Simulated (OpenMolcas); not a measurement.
# Os⁶⁺ among point charges: CASSCF and CASPT2 levels and susceptibility, part 2 of 2

Aim: the splitting of the states of Os⁶⁺ in the field of 5 point charges, its lowest levels with spin-orbit coupling and its magnetic susceptibility.

OpenMolcas 26.06; ANO-RCC-VDZP, DKH2, active space 2 electrons in 5 orbitals (5d), orbitals: per spin and parity. Surroundings: 5 point charges of -1 e arranged as a square pyramid (C4v), 2.15 Å from the ion, with the axial distance 2.644 Å. The steps go on from the part before.

### 6 CASPT2: IPEA 0.25, imaginary shift 0.1 (closed shells correlated: 4f 5s 5p)

a.inp

```
>>> COPY JOB001 $Project.JobIph
&CASPT2
Multistate=10 1 2 3 4 5 6 7 8 9 10
NoMult
Frozen=23
IPEA=0.25
Imaginary=0.1
MaxIter=60
WThr=0.0 0.3 0.05
PrWF=0.5
NoMix
>>> COPY JOB002 $Project.JobIph
&CASPT2
Multistate=15 1 2 3 4 5 6 7 8 9 10 11 12 13 14 15
NoMult
Frozen=23
IPEA=0.25
Imaginary=0.1
MaxIter=60
WThr=0.0 0.3 0.05
PrWF=0.5
NoMix
```

The log of the run:

```text
Orbital specifications:
      -----------------------

      Symmetry species                           1
                                                 a
      Frozen orbitals                           23
      Inactive orbitals                         11
      Active orbitals                            5
      Secondary orbitals                        29
      Deleted orbitals                           0
      Number of basis functions                 68
Type of calculation                        SS-CASPT2
      Fock operator                              state-specific
      IPEA shift                                 0.25
      Real shift                                 0.00
      Imaginary shift                            0.10
      The input orbitals will be transformed to quasi-canonical
Reference energy:      -17236.8175546182
      E2 (Non-variational):      -0.6206613620
      Shift correction:          -0.0000699677
      E2 (Variational):          -0.6207313297
      Total energy:          -17237.4382859479
      Residual norm:              0.0000000967
      Reference weight:           0.94631
      Contributions to the CASPT2 correlation energy
      Active & Virtual Only:         -0.0024742568
      One Inactive Excited:          -0.0848786004
      Two Inactive Excited:          -0.5333085048
Reference energy:      -17236.8129319986
      E2 (Non-variational):      -0.6224168417
      Shift correction:          -0.0000717127
      E2 (Variational):          -0.6224885544
      Total energy:          -17237.4354205530
      Residual norm:              0.0000001248
      Reference weight:           0.94576
      Contributions to the CASPT2 correlation energy
      Active & Virtual Only:         -0.0025930329
      One Inactive Excited:          -0.0859552311
      Two Inactive Excited:          -0.5338685777
::    CASPT2 Root  1     Total energy: -17237.43828595
::    CASPT2 Root  2     Total energy: -17237.43542055
::    CASPT2 Root  3     Total energy: -17237.43542055
::    CASPT2 Root  4     Total energy: -17237.42640879
::    CASPT2 Root  5     Total energy: -17237.42059956
::    CASPT2 Root  6     Total energy: -17237.42059955
::    CASPT2 Root  7     Total energy: -17237.41328671
::    CASPT2 Root  8     Total energy: -17237.37617733
::    CASPT2 Root  9     Total energy: -17237.37617733
::    CASPT2 Root 10     Total energy: -17237.34384076
Orbital specifications:
      -----------------------

      Symmetry species                           1
                                                 a
      Frozen orbitals                           23
      Inactive orbitals                         11
      Active orbitals                            5
      Secondary orbitals                        29
      Deleted orbitals                           0
      Number of basis functions                 68
Type of calculation                        SS-CASPT2
      Fock operator                              state-specific
      IPEA shift                                 0.25
      Real shift                                 0.00
      Imaginary shift                            0.10
      The input orbitals will be transformed to quasi-canonical
Reference energy:      -17236.7610275903
      E2 (Non-variational):      -0.6287742357
      Shift correction:          -0.0000990415
      E2 (Variational):          -0.6288732772
      Total energy:          -17237.3899008675
      Residual norm:              0.0000003032
      Reference weight:           0.94308
      Contributions to the CASPT2 correlation energy
      Active & Virtual Only:         -0.0074700219
      One Inactive Excited:          -0.0832388464
      Two Inactive Excited:          -0.5380653674
Reference energy:      -17236.7577296184
      E2 (Non-variational):      -0.6277486838
      Shift correction:          -0.0000873534
      E2 (Variational):          -0.6278360372
      Total energy:          -17237.3855656556
      Residual norm:              0.0000002677
      Reference weight:           0.94387
      Contributions to the CASPT2 correlation energy
      Active & Virtual Only:         -0.0068408186
      One Inactive Excited:          -0.0835054251
      Two Inactive Excited:          -0.5374024402
::    CASPT2 Root  1     Total energy: -17237.38990087
::    CASPT2 Root  2     Total energy: -17237.38556566
::    CASPT2 Root  3     Total energy: -17237.37959691
::    CASPT2 Root  4     Total energy: -17237.37959692
::    CASPT2 Root  5     Total energy: -17237.37172983
::    CASPT2 Root  6     Total energy: -17237.36283059
::    CASPT2 Root  7     Total energy: -17237.35880658
::    CASPT2 Root  8     Total energy: -17237.35880659
::    CASPT2 Root  9     Total energy: -17237.35575545
::    CASPT2 Root 10     Total energy: -17237.34523818
::    CASPT2 Root 11     Total energy: -17237.33840388
::    CASPT2 Root 12     Total energy: -17237.33840388
::    CASPT2 Root 13     Total energy: -17237.31365403
::    CASPT2 Root 14     Total energy: -17237.31369717
::    CASPT2 Root 15     Total energy: -17237.22366702
```

Time for this run: 8.6 s (1 thread, shared host).

SS-CASPT2: lowest energy less the reference's lowest, -0.6207 hartree; reference weights 0.941 to 0.947.

Spin-free states:

```tsv
state	degeneracy	E (cm-1)	free-ion L (%)
triplet	1	0	F (96)
triplet	2	629	F (97)
triplet	1	2607	F (100)
triplet	2	3882	F (98)
triplet	1	5487	F (100)
singlet	1	10619	D (94)
singlet	1	11571	D (84)
singlet	2	12881	D (79)
triplet	2	13631	P (95)
singlet	1	14607	D (72)
singlet	1	16561	G (76)
singlet	2	17444	G (83)
singlet	1	18113	G (94)
singlet	1	20422	G (84)
triplet	1	20728	P (96)
singlet	2	21922	G (95)
singlet	1	27344	G (96)
singlet	1	27354	G (100)
singlet	1	47103	S (96)
```

With spin-orbit coupling:

| E (cm-1) | Degeneracy | 2S+1 | g |
| --- | --- | --- | --- |
| 0 | 1 | 3 |  |
| 1120 | 2 | 3 | 0.00 0.00 1.76 |
| 1490 | 1 | 3 |  |
| 2320 | 1 | 3 |  |
| 10990 | 1 | 3 |  |
| 11880 | 2 | 3 | 0.00 0.00 1.73 |
| 12190 | 1 | 3 |  |
| 13110 | 1 | 3 |  |
| 14070 | 2 | 3 | 0.00 0.00 6.07 |
| 17590 | 1 | 3 |  |
| 18190 | 2 | 3 | 0.00 0.00 2.03 |
| 18370 | 1 | 3 |  |
| 19160 | 1 | 3 |  |
| 20410 | 1 | 3 |  |
| 22350 | 2 | 3 | 0.00 0.00 3.86 |
| 22430 | 1 | 3 |  |
| 22590 | 1 | 3 |  |
| 23050 | 1 | 3 |  |
| 23170 | 2 | 3 | 0.00 0.00 1.35 |
| 23260 | 1 | 3 |  |
| 24380 | 1 | 3 |  |
| 25670 | 1 | 1 |  |
| 28440 | 2 | 3 | 0.00 0.00 2.91 |
| 31650 | 1 | 1 |  |

Powder χT (cm³ K/mol): 0.00 at 2 K, 0.00 at 5 K, 0.00 at 10 K, 0.01 at 20 K, 0.02 at 50 K, 0.04 at 100 K, 0.06 at 150 K, 0.08 at 200 K, 0.10 at 250 K, 0.12 at 300 K.

### 7 The methods side by side

A. CASSCF
B. SS-CASPT2, IPEA 0.25, imaginary shift 0.1 (closed shells correlated: 4f 5s 5p)

```tsv
method	ground state	first state of that spin (cm-1)	first gap with spin-orbit (cm-1)	χT at 300 K
A	triplet	triplet 1015	1093.8	0.12
B	triplet	triplet 628.9	1122.4	0.12
```

### 8 Summary of results

The summary covers parts 1 to 2.

| quantity | value |
| --- | --- |
| method | SS-CASPT2, IPEA 0.25, imaginary shift 0.1 (closed shells correlated: 4f 5s 5p) |
| spin-free ground state | triplet, 1-fold in its orbital part |
| first state of the same spin within the active space | triplet at 629 cm⁻¹ |
| lowest level | 1-fold |
| next level | 1122.4 cm⁻¹ |
| χT at 300 K | 0.12 cm³ K/mol |
| effective moment at 300 K | 0.97 μB |

Cost by method:

```tsv
method	time of its own steps	time with the reference
A. CASSCF	6.3 s	6.3 s
B. SS-CASPT2, IPEA 0.25, imaginary shift 0.1, +4f 5s 5p	8.6 s	15 s
```

Times are of one thread on a shared host.

What this shows: The spin-free ground state (triplet) comes to 96 % from free-ion F terms and keeps the highest spin of the shell. χT at 300 K is 0.12, against 1.00 cm³ K/mol for the spin alone, so spin-orbit coupling lowers it. The field of point charges can differ much from that of real complexes. Point charges carry no covalency, so the field is a model and not that of real ligands.

Cost: of two timed runs behind this, the shorter took 6.3 s of wall time and the longer 8.6 s, on one thread (processor not recorded).
